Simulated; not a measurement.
# CsHS: turned molecular ions

This session takes CsHS and sets out to relax the crystal and turn its molecular ions at random and compare the relaxed cells.

Computed with an electronic-structure code (DFT PBE+D3(BJ), scalar-relativistic, plane waves, PAW, unless a step's input says otherwise).

2 further runs of the same task are left out: 2 set aside as unsound or not needed.

### Step 1. The starting structure

The structure is tetragonal, space group I4/m (No. 87). The conventional cell has a = 8.310 Å, b = 8.310 Å, c = 9.163 Å, α = 90.00°, β = 90.00°, γ = 90.00°. Cs (site symmetry -4) has 4 H at 3.22 Å and 8 S at 3.69 to 3.76 Å as nearest neighbours. Around Cs (site symmetry 4) lie 4 H at 3.25 Å and 8 S at 3.68 to 3.78 Å. H (site symmetry m) has 1 S at 1.35 Å as nearest neighbours. S (site symmetry m) is surrounded by 1 H at 1.35 Å.

As a file:

```cif
data_structure
_symmetry_space_group_name_H-M 'I4/m'
_symmetry_Int_Tables_number 87
_cell_length_a 8.3099
_cell_length_b 8.3099
_cell_length_c 9.1629
_cell_angle_alpha 90.000
_cell_angle_beta 90.000
_cell_angle_gamma 90.000
_cell_volume 632.74
loop_
_atom_site_label
_atom_site_type_symbol
_atom_site_symmetry_multiplicity
_atom_site_Wyckoff_symbol
_atom_site_fract_x
_atom_site_fract_y
_atom_site_fract_z
_atom_site_occupancy
Cs1 Cs 4 d 0.50000 0.00000 0.25000 1
Cs2 Cs 4 e 0.00000 0.00000 0.26721 1
H1 H 8 h 0.24184 0.08608 0.00000 1
S1 S 8 h 0.75132 0.24180 0.00000 1
```

The structure comes from the Materials Project (structure only).

### Step 2. Probe: one point at the start

Input file input.yaml:

```yaml
crystal:
  lattice:
    - [-4.154961405, 4.154961405, 4.58144418]
    - [4.154961405, -4.154961405, 4.58144418]
    - [4.154961405, 4.154961405, -4.58144418]
  atoms:
    - { symbol: Cs, position: [0.25, 0.75, 0.5] }
    - { symbol: Cs, position: [0.26720894, 0.26720894, 0.0] }
    - { symbol: Cs, position: [0.73279106, 0.73279106, 0.0] }
    - { symbol: Cs, position: [0.75, 0.25, 0.5] }
    - { symbol: H, position: [0.08607895, 0.24183836, 0.3279173] }
    - { symbol: H, position: [0.24183836, 0.91392105, 0.15575941] }
    - { symbol: H, position: [0.75816164, 0.08607895, 0.84424059] }
    - { symbol: H, position: [0.91392105, 0.75816164, 0.6720827] }
    - { symbol: S, position: [0.24180129, 0.7513229, 0.99312419] }
    - { symbol: S, position: [0.2486771, 0.24180129, 0.49047839] }
    - { symbol: S, position: [0.7513229, 0.75819871, 0.50952161] }
    - { symbol: S, position: [0.75819871, 0.2486771, 0.00687581] }
basis:
  ecutwfc: 420
kpoints:
  mp_grid: { grid: [4, 4, 4] }
hamiltonian:
  xc: pbe
  dispersion: d3bj
scf:
  occupations: { method: gaussian, width: 0.1 }
output:
  forces: true
  stress: true
  eigenvalues: true
```

Command:

```console
> dft run input.yaml --threads 2 --pin off --max-ram 5120MiB --backend cpu --events-out ev --progress --plain --runs-dir out
```

Log, cut to the lines that bear on the results:

```text
[...]
SCF converged after 7 iterations
Free energy (F): -26366.201404 eV
[...]
E sigma→0 (E₀):  -26366.201404 eV
Fermi energy:    5.328697 eV
[...]
--- Forces (eV/Å), atoms counted from 1 ---
  atom   1  Cs     0.00000000    -0.00000000     0.00000000
  atom   2  Cs     0.00000000     0.00000000     0.02097796
  atom   3  Cs     0.00000000     0.00000000    -0.02097796
  atom   4  Cs     0.00000000    -0.00000000     0.00000000
  atom   5  H     -0.00606528    -0.31882293    -0.00000000
  atom   6  H      0.31882293    -0.00606528     0.00000000
  atom   7  H     -0.31882293     0.00606528     0.00000000
  atom   8  H      0.00606528     0.31882293    -0.00000000
[...]
--- Stress (GPa, compression-positive) ---
       -0.062148      -0.000000       0.000000
        0.000000      -0.062148       0.000000
        0.000000       0.000000      -0.294923
  P = ⅓ Tr σ = -0.1397 GPa (-1.397 kbar)
--- Band table (eV; the first three rows and the last of 14) ---
[...]
```

Wall time 5.4 s (2 threads of Arm Neoverse V2, shared host); peak memory 0.63 GiB.

The probe gives pressure -0.1 GPa, largest force 0.32 eV/Å, gap on this mesh 3.51 eV.

### Step 3. The relaxation

input.yaml, as its differences from that of step 2:

```diff
@@ -26,3 +26,3 @@
 scf:
-  occupations: { method: gaussian, width: 0.1 }
+  occupations: { method: gaussian, width: 0.02 }
 output:
@@ -31 +31,6 @@
   eigenvalues: true
+relax:
+  adjacent_minimum: "off"
+  f_tol: 0.02
+  max_steps: 70
+  cell: { stress_tol: 0.1 }
```

Command:

```console
> dft run input.yaml --threads 2 --pin off --max-ram 5120MiB --backend cpu --events-out ev --progress --plain --runs-dir out
```

Log:

```text
Warning: RAYON_NUM_THREADS=2 ignored (pool sized by the plan → 2); use --threads N
Engine: dft, aarch64-unknown-linux-gnu
Pseudopotentials: kind: paw
Pseudopotential: Cs, paw, valence charge 9, recommended cutoff 420 eV (normal), Cs.paw
Pseudopotential: H, paw, valence charge 1, recommended cutoff 420 eV (normal), H.paw
Pseudopotential: S, paw, valence charge 6, recommended cutoff 420 eV (normal), S.paw
Functional definition: PBE
  parameter kappa = 0.804
  parameter beta = 0.06672455060314922
  exchange = pbe_x(kappa = kappa, mu = beta*pi^2/3)
  correlation = pbe_c(beta = beta)
Crystal: 12 atoms, lattice volume = 316.371 Å³
Basis set: ecut = 420 eV, 6211 PW (Γ), exchange–correlation on 100×100×100 points (8 copies of the dense FFT grid, shifted against one another)
Bands: 44, of which v1, the nominal top of the filled ones, is band 32 counted from 1 (31 counted from 0)
Symmetry: 8 space group operations
Space group: I4/m (ITA 87), of the structure as read, at distance tolerance 6.8e-5 Å
k-points: 14 of 64
Non-local potential: Cs, projectors of the file, l = 0: 3, l = 1: 2, l = 2: 2, l = 3: 2
Non-local potential: H, projectors of the file, l = 0: 2, l = 1: 1
Non-local potential: S, projectors of the file, l = 0: 2, l = 1: 2, l = 2: 2
PAW form: soft (Blöchl's): semilocal exchange-correlation on the pseudo side does not see the compensation charge
PAW one-centre angular grid: Cs, 194 points (default); XC on 64 Gauss nodes
PAW one-centre angular grid: H, 110 points (default); XC on 64 Gauss nodes
PAW one-centre angular grid: S, 110 points (default); XC on 64 Gauss nodes
Initial density: superposition of atomic densities (neutral atoms: chi_scale 0, normalization atom), corrected by the library's trained network
Initial wavefunctions: pseudopotential atomic-orbital guess
Functional: x = pbe(κ = 0.804, μ = 0.2195149727645171), c = pbe(β = 0.06672455060314922)
SCF iter   1: F=—  HF=-26366.200182 eV  |F-HF|=—  |Δ(HF+E_count)|=         —  Δρ=1.40e-3  dr2=6.25e-3  ethr=1.77e-3  ⟨swp⟩=12.8  Hψ=3960  notcnv=0
preconditioner: auto → Resta (q_TF=auto, 2.090 Å⁻¹)  ε∞=3.1  [insulator: Δε(μ)=3.500 eV  Ē_g=10.872 eV  σ=0.020 eV  W_gap=1.00  n_scr=50 (ndim 8)  ℏωp=15.6 eV  f_vac=0.000  D(μ)=0.00/eV (n_scr^D=0)  ε∞_Penn≈3.1]
SCF iter   2: F=—  HF=-26366.200720 eV  |F-HF|=—  |Δ(HF+E_count)|=   5.37e-4  Δρ=7.46e-4  dr2=1.90e-3  ethr=9.76e-6  ⟨swp⟩=2.7  Hψ=1274  notcnv=0  defer=67
SCF iter   3: F=—  HF=-26366.201477 eV  |F-HF|=—  |Δ(HF+E_count)|=   7.57e-4  Δρ=2.83e-4  dr2=3.37e-4  ethr=2.98e-6  ⟨swp⟩=2.0  Hψ=1038  notcnv=0  defer=67
SCF iter   4: F=—  HF=-26366.201415 eV  |F-HF|=—  |Δ(HF+E_count)|=   6.18e-5  Δρ=9.23e-5  dr2=3.13e-5  ethr=5.26e-7  ⟨swp⟩=2.0  Hψ=716  notcnv=0  defer=67
SCF iter   5: F=—  HF=-26366.201403 eV  |F-HF|=—  |Δ(HF+E_count)|=   1.20e-5  Δρ=1.79e-5  dr2=1.72e-6  ethr=4.89e-8  ⟨swp⟩=2.1  Hψ=933  notcnv=0  defer=67
SCF iter   6: F=-26366.201404 eV  HF=-26366.201404 eV  |F-HF|=7.80e-9  |Δ(HF+E_count)|=   6.98e-7  Δρ=3.53e-6  dr2=8.60e-8  ethr=1.56e-10  ⟨swp⟩=11.3  Hψ=3302  notcnv=0
SCF 1 converged in 6 iterations: F = -26366.201404 eV  dr2 = 8.60e-8
relax step   1: F+E_penalty+E_count = -26366.20140386 eV  Δ(F+E_penalty+E_count) = +0.000e0 eV  max|allowed force component| = 3.192e-1 eV/Å  Δτ_max = 0.0000 Å  P = -0.140 GPa  Ω = 316.371 Å³  (6 SCF iters, dr2 threshold 1.00e-7 eV, accepted)
Crystal: 12 atoms, lattice volume = 309.662 Å³
Basis set: ecut = 420 eV, 6051 PW (Γ), exchange–correlation on 100×100×100 points (8 copies of the dense FFT grid, shifted against one another)
Initial density: handed on by an earlier stage of this run
Initial wavefunctions: those handed on with the density
iter 1 solved again at ethr=3.22e-5 eV; its pass at ethr=3.10e-3 eV (dr2=2.06e-2 eV) is discarded
SCF iter   1: F=—  HF=-26366.229307 eV  |F-HF|=—  |Δ(HF+E_count)|=         —  Δρ=2.81e-3  dr2=2.04e-2  ethr=3.22e-5  ⟨swp⟩=3.9  Hψ=3624  notcnv=0
preconditioner: auto → Resta (q_TF=auto, 2.098 Å⁻¹)  ε∞=3.1  [insulator: Δε(μ)=3.477 eV  Ē_g=10.885 eV  σ=0.020 eV  W_gap=1.00  n_scr=50 (ndim 8)  ℏωp=15.8 eV  f_vac=0.000  D(μ)=0.00/eV (n_scr^D=0)  ε∞_Penn≈3.1]
SCF iter   2: F=—  HF=-26366.226005 eV  |F-HF|=—  |Δ(HF+E_count)|=   3.30e-3  Δρ=1.40e-3  dr2=3.38e-3  ethr=3.19e-5  ⟨swp⟩=3.1  Hψ=1102  notcnv=0
SCF iter   3: F=—  HF=-26366.225919 eV  |F-HF|=—  |Δ(HF+E_count)|=   8.60e-5  Δρ=2.69e-4  dr2=1.49e-4  ethr=5.29e-6  ⟨swp⟩=2.8  Hψ=994  notcnv=0
SCF iter   4: F=—  HF=-26366.225913 eV  |F-HF|=—  |Δ(HF+E_count)|=   5.93e-6  Δρ=3.85e-5  dr2=6.89e-6  ethr=2.33e-7  ⟨swp⟩=2.2  Hψ=911  notcnv=0
SCF iter   5: F=-26366.225920 eV  HF=-26366.225920 eV  |F-HF|=2.47e-7  |Δ(HF+E_count)|=   7.39e-6  Δρ=1.10e-5  dr2=6.24e-7  ethr=1.87e-9  ⟨swp⟩=10.3  Hψ=3327  notcnv=0
SCF 2 converged in 5 iterations: F = -26366.225920 eV  dr2 = 6.24e-7
relax step   2: F+E_penalty+E_count = -26366.22592047 eV  Δ(F+E_penalty+E_count) = -2.452e-2 eV  max|allowed force component| = 2.019e-1 eV/Å  Δτ_max = 0.0444 Å  P = +0.029 GPa  Ω = 309.662 Å³  energy of the carried Pulay correction = +1.157e-3 eV  (5 SCF iters, dr2 threshold 1.20e-6 eV, accepted)
Crystal: 12 atoms, lattice volume = 306.379 Å³
Basis set: ecut = 420 eV, 5995 PW (Γ), exchange–correlation on 100×100×100 points (8 copies of the dense FFT grid, shifted against one another)
iter 1 solved again at ethr=3.04e-6 eV; its pass at ethr=3.10e-3 eV (dr2=1.94e-3 eV) is discarded
SCF iter   1: F=—  HF=-26366.231944 eV  |F-HF|=—  |Δ(HF+E_count)|=         —  Δρ=9.39e-4  dr2=1.96e-3  ethr=3.04e-6  ⟨swp⟩=4.1  Hψ=3203  notcnv=0
preconditioner: auto → Resta (q_TF=auto, 2.102 Å⁻¹)  ε∞=3.1  [insulator: Δε(μ)=3.456 eV  Ē_g=10.886 eV  σ=0.020 eV  W_gap=1.00  n_scr=50 (ndim 8)  ℏωp=15.9 eV  f_vac=0.000  D(μ)=0.00/eV (n_scr^D=0)  ε∞_Penn≈3.1]
SCF iter   2: F=—  HF=-26366.231613 eV  |F-HF|=—  |Δ(HF+E_count)|=   3.31e-4  Δρ=4.72e-4  dr2=3.93e-4  ethr=3.04e-6  ⟨swp⟩=2.0  Hψ=773  notcnv=0
SCF iter   3: F=—  HF=-26366.231557 eV  |F-HF|=—  |Δ(HF+E_count)|=   5.59e-5  Δρ=8.53e-5  dr2=2.38e-5  ethr=6.14e-7  ⟨swp⟩=2.1  Hψ=805  notcnv=0
SCF iter   4: F=—  HF=-26366.231561 eV  |F-HF|=—  |Δ(HF+E_count)|=   3.48e-6  Δρ=1.78e-5  dr2=1.86e-6  ethr=3.72e-8  ⟨swp⟩=2.1  Hψ=955  notcnv=0
SCF iter   5: F=-26366.231562 eV  HF=-26366.231561 eV  |F-HF|=1.03e-7  |Δ(HF+E_count)|=   8.52e-7  Δρ=6.46e-6  dr2=1.42e-7  ethr=1.87e-9  ⟨swp⟩=9.1  Hψ=3078  notcnv=0
the search or the solves at the SCF's close seem to have found levels that the self-consistency loop had missed (the run counts 1). By its estimate they hold under 1e-12 electrons; where the run keeps them, the occupations were computed again with them
SCF 3 converged in 5 iterations: F = -26366.231562 eV  dr2 = 1.42e-7
relax step   3: F+E_penalty+E_count = -26366.23156151 eV  Δ(F+E_penalty+E_count) = -5.641e-3 eV  max|allowed force component| = 4.148e-2 eV/Å  Δτ_max = 0.0165 Å  P = -0.023 GPa  Ω = 306.379 Å³  energy of the carried Pulay correction = +1.732e-3 eV  (5 SCF iters, dr2 threshold 1.20e-6 eV, accepted)
Crystal: 12 atoms, lattice volume = 306.360 Å³
iter 1 solved again at ethr=1.70e-6 eV; its pass at ethr=3.10e-3 eV (dr2=1.09e-3 eV) is discarded
SCF iter   1: F=—  HF=-26366.232182 eV  |F-HF|=—  |Δ(HF+E_count)|=         —  Δρ=7.88e-4  dr2=9.25e-4  ethr=1.70e-6  ⟨swp⟩=3.1  Hψ=2935  notcnv=0
preconditioner: auto → Resta (q_TF=auto, 2.102 Å⁻¹)  ε∞=3.1  [insulator: Δε(μ)=3.475 eV  Ē_g=10.893 eV  σ=0.020 eV  W_gap=1.00  n_scr=50 (ndim 8)  ℏωp=15.9 eV  f_vac=0.000  D(μ)=0.00/eV (n_scr^D=0)  ε∞_Penn≈3.1]
SCF iter   2: F=—  HF=-26366.232057 eV  |F-HF|=—  |Δ(HF+E_count)|=   1.24e-4  Δρ=3.95e-4  dr2=2.35e-4  ethr=1.45e-6  ⟨swp⟩=1.0  Hψ=616  notcnv=0
SCF iter   3: F=—  HF=-26366.232035 eV  |F-HF|=—  |Δ(HF+E_count)|=   2.26e-5  Δρ=3.72e-5  dr2=4.82e-6  ethr=3.68e-7  ⟨swp⟩=3.0  Hψ=1062  notcnv=0
SCF iter   4: F=—  HF=-26366.232000 eV  |F-HF|=—  |Δ(HF+E_count)|=   3.42e-5  Δρ=1.15e-5  dr2=6.87e-7  ethr=7.53e-9  ⟨swp⟩=2.0  Hψ=881  notcnv=0
SCF iter   5: F=-26366.232000 eV  HF=-26366.232000 eV  |F-HF|=1.82e-8  |Δ(HF+E_count)|=   1.26e-8  Δρ=3.12e-6  dr2=5.65e-8  ethr=1.68e-10  ⟨swp⟩=9.7  Hψ=3164  notcnv=0
SCF 4 converged in 5 iterations: F = -26366.232000 eV  dr2 = 5.65e-8
relax step   4: F+E_penalty+E_count = -26366.23200046 eV  Δ(F+E_penalty+E_count) = -4.389e-4 eV  max|allowed force component| = 4.095e-3 eV/Å  Δτ_max = 0.0116 Å  P = +0.000 GPa  Ω = 306.360 Å³  energy of the carried Pulay correction = +1.735e-3 eV  (5 SCF iters, dr2 threshold 1.08e-7 eV, accepted)
Initial wavefunctions: pseudopotential atomic-orbital guess (no wavefunctions were taken with the density)
iter 1 solved again at ethr=3.27e-7 eV; its pass at ethr=3.10e-3 eV (dr2=2.10e-4 eV) is discarded
SCF iter   1: F=—  HF=-26366.230491 eV  |F-HF|=—  |Δ(HF+E_count)|=         —  Δρ=3.99e-5  dr2=5.76e-7  ethr=3.27e-7  ⟨swp⟩=4.3  Hψ=5673  notcnv=0  defer=1
preconditioner: auto → Resta (q_TF=auto, 2.102 Å⁻¹)  ε∞=3.1  [insulator: Δε(μ)=3.475 eV  Ē_g=10.894 eV  σ=0.020 eV  W_gap=1.00  n_scr=50 (ndim 8)  ℏωp=15.9 eV  f_vac=0.000  D(μ)=0.00/eV (n_scr^D=0)  ε∞_Penn≈3.1]
SCF iter   2: F=—  HF=-26366.230455 eV  |F-HF|=—  |Δ(HF+E_count)|=   3.52e-5  Δρ=2.06e-5  dr2=1.53e-7  ethr=9.01e-10  ⟨swp⟩=2.1  Hψ=1066  notcnv=0
SCF iter   3: F=—  HF=-26366.230456 eV  |F-HF|=—  |Δ(HF+E_count)|=   8.73e-7  Δρ=1.57e-6  dr2=7.07e-9  ethr=2.39e-10  ⟨swp⟩=2.0  Hψ=1008  notcnv=0
SCF iter   4: F=—  HF=-26366.230456 eV  |F-HF|=—  |Δ(HF+E_count)|=   2.15e-9  Δρ=4.02e-7  dr2=9.85e-10  ethr=1.11e-11  ⟨swp⟩=2.0  Hψ=995  notcnv=0
SCF iter   5: F=-26366.230456 eV  HF=-26366.230456 eV  |F-HF|=1.82e-11  |Δ(HF+E_count)|=  5.20e-10  Δρ=1.48e-7  dr2=6.66e-11  ethr=1.00e-12  ⟨swp⟩=7.2  Hψ=2450  notcnv=0
SCF 5 converged in 5 iterations: F = -26366.230456 eV  dr2 = 6.66e-11
relax step   5: F+E_penalty+E_count = -26366.23045630 eV  Δ(F+E_penalty+E_count) = +1.544e-3 eV  max|allowed force component| = 4.091e-3 eV/Å  Δτ_max = 0.0000 Å  P = -0.003 GPa  Ω = 306.360 Å³  stress off target by 1.04e-2 GPa  SCF on the basis re-selected at this cell (its energy is not comparable with the rows above)  (5 SCF iters)
basis re-selected at this cell: Δ(F+E_penalty+E_count) = +1.544e-3 eV, ΔP = -0.003 GPa vs the last step (what re-selecting the basis moved, of the pressure what is left beyond the Pulay correction that the steps carried, after the strain that the cell walked since its last selection, with what the two solves' SCF thresholds leave and, on support functions, any second-order correction that the steps lacked; it is no measure of the basis error at this ecutwfc). This SCF's stress stands 1.04e-2 GPa from its target on what of the cell is left free (relax.cell.stress_tol is 1.00e-1 GPa) and its largest allowed force component is 4.09e-3 eV/Å (relax.f_tol is 2.00e-2 eV/Å): within both
SCF converged after 5 iterations
Free energy (F): -26366.230456 eV
Harris-Foulkes:  -26366.230456 eV  (|F-HF|=1.82e-11)
Internal energy: -26366.230456 eV  (E = F + TS)
E sigma→0 (E₀):  -26366.230456 eV
Fermi energy:    5.558539 eV
--- Per-component energies (eV) ---
  E_band       = -226.328856
  E_kinetic    = 1053.885465
  E_local      = -1430.152849  (includes V_loc(G=0)·N_el)
  E_nonlocal   = 240.459125
  E_hartree    = 460.623731
  E_xc         = -1125.249778
  E_vxc        = -906.575085  (∫ρ·V_xc dr)
  E_paw        = -22670.149323  (= ΣΔE_a)
  E_vpaw       = -105.188388  (= ΣTr[D̂ρ^β])
  E_aug_tail   = -0.004681  (compensation charges beyond the density's cutoff)
  E_ewald      = -2893.591331
  E_disp       = -2.050814  (pairwise vdW)
  E_smearing   = -0.000000  (= −TS)
  E_closure    = -0.000000  (closes the sum)
  Σ components = -26366.230456   (vs F -26366.230456, Δ=0.00e0)
--- Forces (eV/Å), atoms counted from 1 ---
  atom   1  Cs     0.00000000     0.00000000     0.00000000
  atom   2  Cs     0.00000000     0.00000000     0.00152606
  atom   3  Cs     0.00000000     0.00000000    -0.00152606
  atom   4  Cs     0.00000000     0.00000000     0.00000000
  atom   5  H     -0.00193503    -0.00009882    -0.00000000
  atom   6  H      0.00009882    -0.00193503     0.00000000
  atom   7  H     -0.00009882     0.00193503     0.00000000
  atom   8  H      0.00193503     0.00009882    -0.00000000
  atom   9  S     -0.00106952     0.00409067     0.00000000
  atom  10  S      0.00409067     0.00106952     0.00000000
  atom  11  S     -0.00409067    -0.00106952     0.00000000
  atom  12  S      0.00106952    -0.00409067     0.00000000
  max |Σ_I F_I| component: 1.39e-17 eV/Å
--- Stress (GPa, compression-positive) ---
        0.000933      -0.000000       0.000000
        0.000000       0.000933       0.000000
        0.000000       0.000000      -0.010425
  P = ⅓ Tr σ = -0.0029 GPa (-0.029 kbar)
--- Band table (eV; the first three rows and the last of 14) ---
  k-point 0: bands = ["-16.7967", "-16.6924", "-16.6778", "-16.6390", "-7.7705", "-7.5189", "-7.5189", "-7.2920", "-4.1121", "-4.1121", "-4.0781", "-4.0781", "-3.9513", "-3.9107", "-3.5143", "-3.2641", "-3.2641", "-3.2531", "-3.0926", "-3.0926", "0.0274", "0.1963", "0.1963", "0.3018", "3.4859", "3.4859", "3.6747", "3.6747", "3.6800", "3.6848", "3.7378", "3.8209", "7.2962", "7.4953", "7.6498", "7.9874", "7.9874", "8.0880", "8.1959", "8.1968", "8.2703", "9.4781", "9.4781", "10.4600"]
  k-point 1: bands = ["-16.7738", "-16.6931", "-16.6786", "-16.6608", "-7.7762", "-7.5493", "-7.5391", "-7.3408", "-3.9804", "-3.9670", "-3.9655", "-3.8787", "-3.8642", "-3.8000", "-3.4705", "-3.3975", "-3.3126", "-3.2964", "-3.2405", "-3.2310", "-0.0769", "0.0827", "0.1475", "0.2818", "3.2908", "3.2953", "3.4017", "3.4735", "3.4777", "3.5003", "3.6693", "3.7176", "7.8739", "7.9295", "8.3230", "8.4372", "8.4465", "8.6498", "8.7680", "8.7850", "8.9172", "9.6892", "10.1159", "10.5418"]
  k-point 2: bands = ["-16.7296", "-16.7039", "-16.6939", "-16.6794", "-7.7748", "-7.5961", "-7.5592", "-7.3758", "-3.7840", "-3.7435", "-3.6867", "-3.6784", "-3.6474", "-3.6454", "-3.5729", "-3.5623", "-3.5207", "-3.4965", "-3.3767", "-3.3609", "-0.1914", "-0.0152", "0.1059", "0.2257", "3.1177", "3.1292", "3.1968", "3.2796", "3.2990", "3.3474", "3.6086", "3.6115", "8.7117", "8.8118", "9.1384", "9.1615", "9.4188", "9.4355", "9.5223", "9.6913", "9.8473", "9.9583", "10.0947", "10.1817"]
  k-point 13: bands = ["-16.7607", "-16.7271", "-16.7013", "-16.6133", "-7.9020", "-7.6604", "-7.6604", "-7.2389", "-3.9058", "-3.9058", "-3.8336", "-3.8336", "-3.6605", "-3.5336", "-3.3652", "-3.3545", "-3.1847", "-3.1847", "-3.1362", "-3.1362", "-0.4158", "-0.1951", "-0.1951", "-0.1160", "2.5385", "2.8095", "3.3238", "3.3238", "3.3421", "3.3495", "3.4283", "3.4283", "8.3622", "8.6899", "8.8227", "8.9536", "8.9677", "8.9677", "9.4695", "9.9483", "10.3942", "10.7239", "10.8203", "10.8264"]
--- Relaxed structure (4 steps of the walk, 4 accepted, 1 SCFs on fresh bases) ---
  F+E_penalty+E_count = -26366.23045630 eV   max|allowed force component| = 4.091e-3 eV/Å   (the final SCF, on the basis selected at the relaxed cell)
  cell:  # Å, volume = 306.3604 Å³
    - [-4.093147750340165, 4.093147750340165, 4.571490573183217]
    - [4.093147750340165, -4.093147750340165, 4.571490573183217]
    - [4.093147750340165, 4.093147750340165, -4.571490573183217]
  atoms:
    - { symbol: Cs, position: [0.25, 0.75, 0.5] }
    - { symbol: Cs, position: [0.27099787511604706, 0.27099787511604706, 1.30470787427867e-19] }
    - { symbol: Cs, position: [0.7290021248839532, 0.7290021248839532, 1.3047078742786698e-19] }
    - { symbol: Cs, position: [0.75, 0.25, 0.5] }
    - { symbol: H, position: [0.08089661143610614, 0.23804863007257931, 0.3189452415086855] }
    - { symbol: H, position: [0.23804863007257931, 0.9191033885638938, 0.15715201863647316] }
    - { symbol: H, position: [0.7619513699274207, 0.08089661143610614, 0.8428479813635269] }
    - { symbol: H, position: [0.9191033885638938, 0.7619513699274207, 0.6810547584913145] }
    - { symbol: S, position: [0.23714776273086036, 0.7520308431585312, 0.9891786058893915] }
    - { symbol: S, position: [0.24796915684146892, 0.2371477627308604, 0.4851169195723292] }
    - { symbol: S, position: [0.7520308431585311, 0.7628522372691398, 0.5148830804276707] }
    - { symbol: S, position: [0.7628522372691398, 0.2479691568414688, 0.010821394110608562] }
```

Wall time 28 s (2 threads of Arm Neoverse V2, shared host); peak memory 0.64 GiB.

The steps of the relaxation:

| step | E - E(step 1) (eV/cell) | largest force component (eV/Å) | pressure (GPa) | volume (Å³) |
| --- | --- | --- | --- | --- |
| 1 | 0.0000 | 0.3192 | -0.14 | 316.37 |
| 2 | -0.0245 | 0.2019 | 0.03 | 309.66 |
| 3 | -0.0302 | 0.0415 | -0.02 | 306.38 |
| 4 | -0.0306 | 0.0041 | 0.00 | 306.36 |
| 5 | -0.0291 | 0.0041 | 0.00 | 306.36 |

Step 1 is the start. Step 5 repeats the geometry before it on a plane-wave basis chosen anew for that cell, so its energy need not be comparable with the rows above.

Lengths and angles in the start's conventional setting:

|  | before | after | change |
| --- | --- | --- | --- |
| a (Å) | 8.310 | 8.186 | -1.5 % |
| b (Å) | 8.310 | 8.186 | -1.5 % |
| c (Å) | 9.163 | 9.143 | -0.2 % |
| volume (Å³/atom) | 26.36 | 25.53 | -3.2 % |
| shortest distance (Å) | 1.351 | 1.368 | +1.2 % |
| space group (0.01 Å) | I4/m | I4/m | same |

Forces and stress were held to the start's 8 operations: a distortion of lower symmetry was not tested.

(Continued in part 2 of 3.)
